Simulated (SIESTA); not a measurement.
## CoMo under changes of volume

One of the cells (13.157 Å³/atom); the others are scaled copies at fixed shape and fractional positions:

```
CELL_PARAMETERS angstrom
2.69493 0.00000 0.00000
-1.34746 2.33388 0.00000
0.00000 0.00000 4.18362
ATOMIC_POSITIONS crystal
Mo 0.33333 0.66667 0.00000
Co 0.66667 0.33333 0.50000
```

The cell comes from a database or a generator and needn't be the stable form of this composition.

* Program: SIESTA 5.4.2
* Functional: PBEsol
* Potentials or basis: PseudoDojo 0.4 standard (PBEsol files)
* Basis: DZP (energy shift 0.003 Ry; two zetas on semicore shells)
* Grid cutoff: 800 Ry
* Energy shift: 0.003 Ry
* k mesh: 8 × 8 × 5
* Occupations: fermi-dirac, width 0.05 eV
* Spin: collinear spin, ferromagnetic start
* Starting moments: [1.0, 2.0] μB

```tsv
volume (Å³/atom)	energy over the lowest point (meV/atom)	pressure (GPa)	moment (μB per cell)
12.367	19.62	12.2	0.34
12.630	4.84	5.9	0.35
12.894	0.00	0.1	0.36
13.157	4.38	-5.3	0.38
13.420	?	?	?
13.683	37.23	-14.2	0.41
13.946	63.71	-17.9	0.43
```

Task: What does the run at 13.420 Å³/atom give?

Result: Energy over the lowest point 17.14 meV/atom; pressure -10.1 GPa; moment 0.39 μB per cell.

Worked out: A Birch-Murnaghan fit of order 3 (a polynomial in V^(-2/3)) to the other rows has its minimum at 12.89 Å³/atom with B0 = V·E''(V) = 273 GPa and B' = 4.3 at fixed shape and positions, which overstates the stiffness. It gives 17.12 meV/atom at 13.420 Å³/atom, against the run's 17.14, and -dE/dV = -10.0 GPa, against -10.1. A straight line through the other rows of the moment, of slope 0.0578 μB per Å³/atom, gives 0.40 μB, against the run's 0.39.

Energies are extrapolated to zero smearing.

Caveats: short orbitals over semicore shells can move pressures by several GPa; the basis of atomic orbitals isn't converged, which shifts pressures, moduli and gaps.

Time and hardware: 7 timed runs behind this (PBEsol single point; inputs of 2 atoms) needed 2.1 to 3.3 min of wall time each (median 2.2 min), on one thread of Intel Xeon 6975P-C (Granite Rapids). Launch command of the longest: `siesta < CoMo.fdf > CoMo.out 2>&1`. The hosts were shared with other jobs.
